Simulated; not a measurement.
Geometry optimisation, DFT PBE, scalar-relativistic, plane waves, PAW.

input.yaml

```yaml
accuracy: low
crystal:
  lattice:
    - [9.75109, 0.0, 0.0]
    - [0.0, 7.201618, 0.0]
    - [0.0, 0.0, 16.222346]
  atoms:
    - { symbol: Ce, position: [0.0, 0.0, 0.0616434] }
    - { symbol: Si, position: [0.3333333, 0.0, 0.0616434] }
    - { symbol: Si, position: [0.6666667, 0.0, 0.0616434] }
    - { symbol: Ru, position: [0.75, 0.25, 0.1484032] }
    - { symbol: Ru, position: [0.5, 0.25, 0.0616434] }
    - { symbol: Ru, position: [0.25, 0.25, 0.1484032] }
    - { symbol: Ce, position: [0.5, 0.0, 0.2351631] }
    - { symbol: Si, position: [0.8333333, 0.0, 0.2351631] }
    - { symbol: Si, position: [0.1666667, 0.0, 0.2351631] }
    - { symbol: Ru, position: [0.25, 0.25, 0.321923] }
    - { symbol: Ru, position: [0.0, 0.25, 0.2351631] }
    - { symbol: Ru, position: [0.75, 0.25, 0.321923] }
    - { symbol: Ce, position: [0.0, 0.5, 0.0616434] }
    - { symbol: Si, position: [0.3333333, 0.5, 0.0616434] }
    - { symbol: Si, position: [0.6666667, 0.5, 0.0616434] }
    - { symbol: Ru, position: [0.75, 0.75, 0.1484032] }
    - { symbol: Ru, position: [0.5, 0.75, 0.0616434] }
    - { symbol: Ru, position: [0.25, 0.75, 0.1484032] }
    - { symbol: Ce, position: [0.5, 0.5, 0.2351631] }
    - { symbol: Si, position: [0.8333333, 0.5, 0.2351631] }
    - { symbol: Si, position: [0.1666667, 0.5, 0.2351631] }
    - { symbol: Ru, position: [0.25, 0.75, 0.321923] }
    - { symbol: Ru, position: [0.0, 0.75, 0.2351631] }
    - { symbol: Ru, position: [0.75, 0.75, 0.321923] }
    - { symbol: S, position: [0.493023, 0.2371725, 0.3989772] }
    - { symbol: H, position: [0.4104941, 0.2931278, 0.4606205] }
basis:
  ecutwfc: 420.0
kpoints:
  mp_grid: { grid: [1, 2, 1] }
hamiltonian:
  xc: pbe
scf:
  occupations: { method: fermi_dirac, width: 0.15 }
  lower_state_search: "off"
relax:
  f_tol: 0.08
  max_steps: 25
  adjacent_minimum: "off"
  constraints: [{ sites: [0, 1, 2, 4, 12, 13, 14, 16] }]
```

Run as:

```bash
$ dft run input.yaml --threads 2 --pin off --max-ram 5120MiB --backend cpu --events-out ev --progress --plain --runs-dir out
```

Q: Where does it end, and by what steps?

A: It converged. Limits of this set-up: coarse k mesh, thin slab, slab without dipole correction, odd electron count without spin, magnetic elements without spin, a typed lattice constant that wasn't relaxed here, low accuracy level. After 14 steps the energy has fallen by 4.534 eV; H26 moved furthest, 0.95 Å. Joined: Si20–Si21 (3.25 → 2.63 Å).

```json
{"step": "0", "energy less start (eV)": "0.0000", "largest force component (eV/Å)": "1.673", "accepted": "yes"}
{"step": "1", "energy less start (eV)": "-1.3520", "largest force component (eV/Å)": "1.050", "accepted": "yes"}
{"step": "2", "energy less start (eV)": "-2.6460", "largest force component (eV/Å)": "0.712", "accepted": "yes"}
{"step": "3", "energy less start (eV)": "-3.4511", "largest force component (eV/Å)": "0.837", "accepted": "yes"}
{"step": "4", "energy less start (eV)": "-3.8407", "largest force component (eV/Å)": "0.616", "accepted": "yes"}
{"step": "5", "energy less start (eV)": "-4.1835", "largest force component (eV/Å)": "0.322", "accepted": "yes"}
{"step": "6", "energy less start (eV)": "-4.3209", "largest force component (eV/Å)": "0.351", "accepted": "yes"}
{"step": "7", "energy less start (eV)": "-4.3940", "largest force component (eV/Å)": "0.257", "accepted": "yes"}
{"step": "8", "energy less start (eV)": "-4.4717", "largest force component (eV/Å)": "0.207", "accepted": "yes"}
{"step": "9", "energy less start (eV)": "-4.4349", "largest force component (eV/Å)": "0.654", "accepted": "no"}
{"step": "10", "energy less start (eV)": "-4.5221", "largest force component (eV/Å)": "0.119", "accepted": "yes"}
{"step": "11", "energy less start (eV)": "-4.5291", "largest force component (eV/Å)": "0.113", "accepted": "yes"}
{"step": "12", "energy less start (eV)": "-4.5293", "largest force component (eV/Å)": "0.149", "accepted": "yes"}
{"step": "13", "energy less start (eV)": "-4.5326", "largest force component (eV/Å)": "0.092", "accepted": "yes"}
{"step": "14", "energy less start (eV)": "-4.5343", "largest force component (eV/Å)": "0.036", "accepted": "yes"}
```

```xyz
26
Lattice="9.7511 0.0000 0.0000 0.0000 7.2016 0.0000 0.0000 0.0000 16.2223" Properties=species:S:1:pos:R:3
Ce 0.000 0.000 1.000
Si 3.250 0.000 1.000
Si 6.501 0.000 1.000
Ru 7.611 1.807 1.898
Ru 4.876 1.800 1.000
Ru 2.142 1.807 1.901
Ce 4.875 -0.332 3.620
Si 7.911 0.017 3.833
Si 1.839 0.017 3.835
Ru 2.784 1.999 4.697
Ru 0.000 1.544 3.674
Ru 6.966 1.999 4.695
Ce 0.000 3.601 1.000
Si 3.250 3.601 1.000
Si 6.501 3.601 1.000
Ru 7.584 5.387 1.899
Ru 4.876 5.401 1.000
Ru 2.169 5.387 1.900
Ce 4.875 3.452 3.503
Si 8.437 3.606 3.787
Si 1.312 3.606 3.787
Ru 2.900 5.230 4.523
Ru 0.000 5.663 3.655
Ru 6.850 5.231 4.521
S 4.876 1.675 5.790
H 4.876 2.092 7.092
```

Whether the end is a true minimum wasn't checked by a vibrational analysis.

Run time: 2 min on 2 threads of Intel(R) Xeon(R) Platinum 8488C (Sapphire Rapids), with other jobs on the host, peak memory 2.4 GiB.
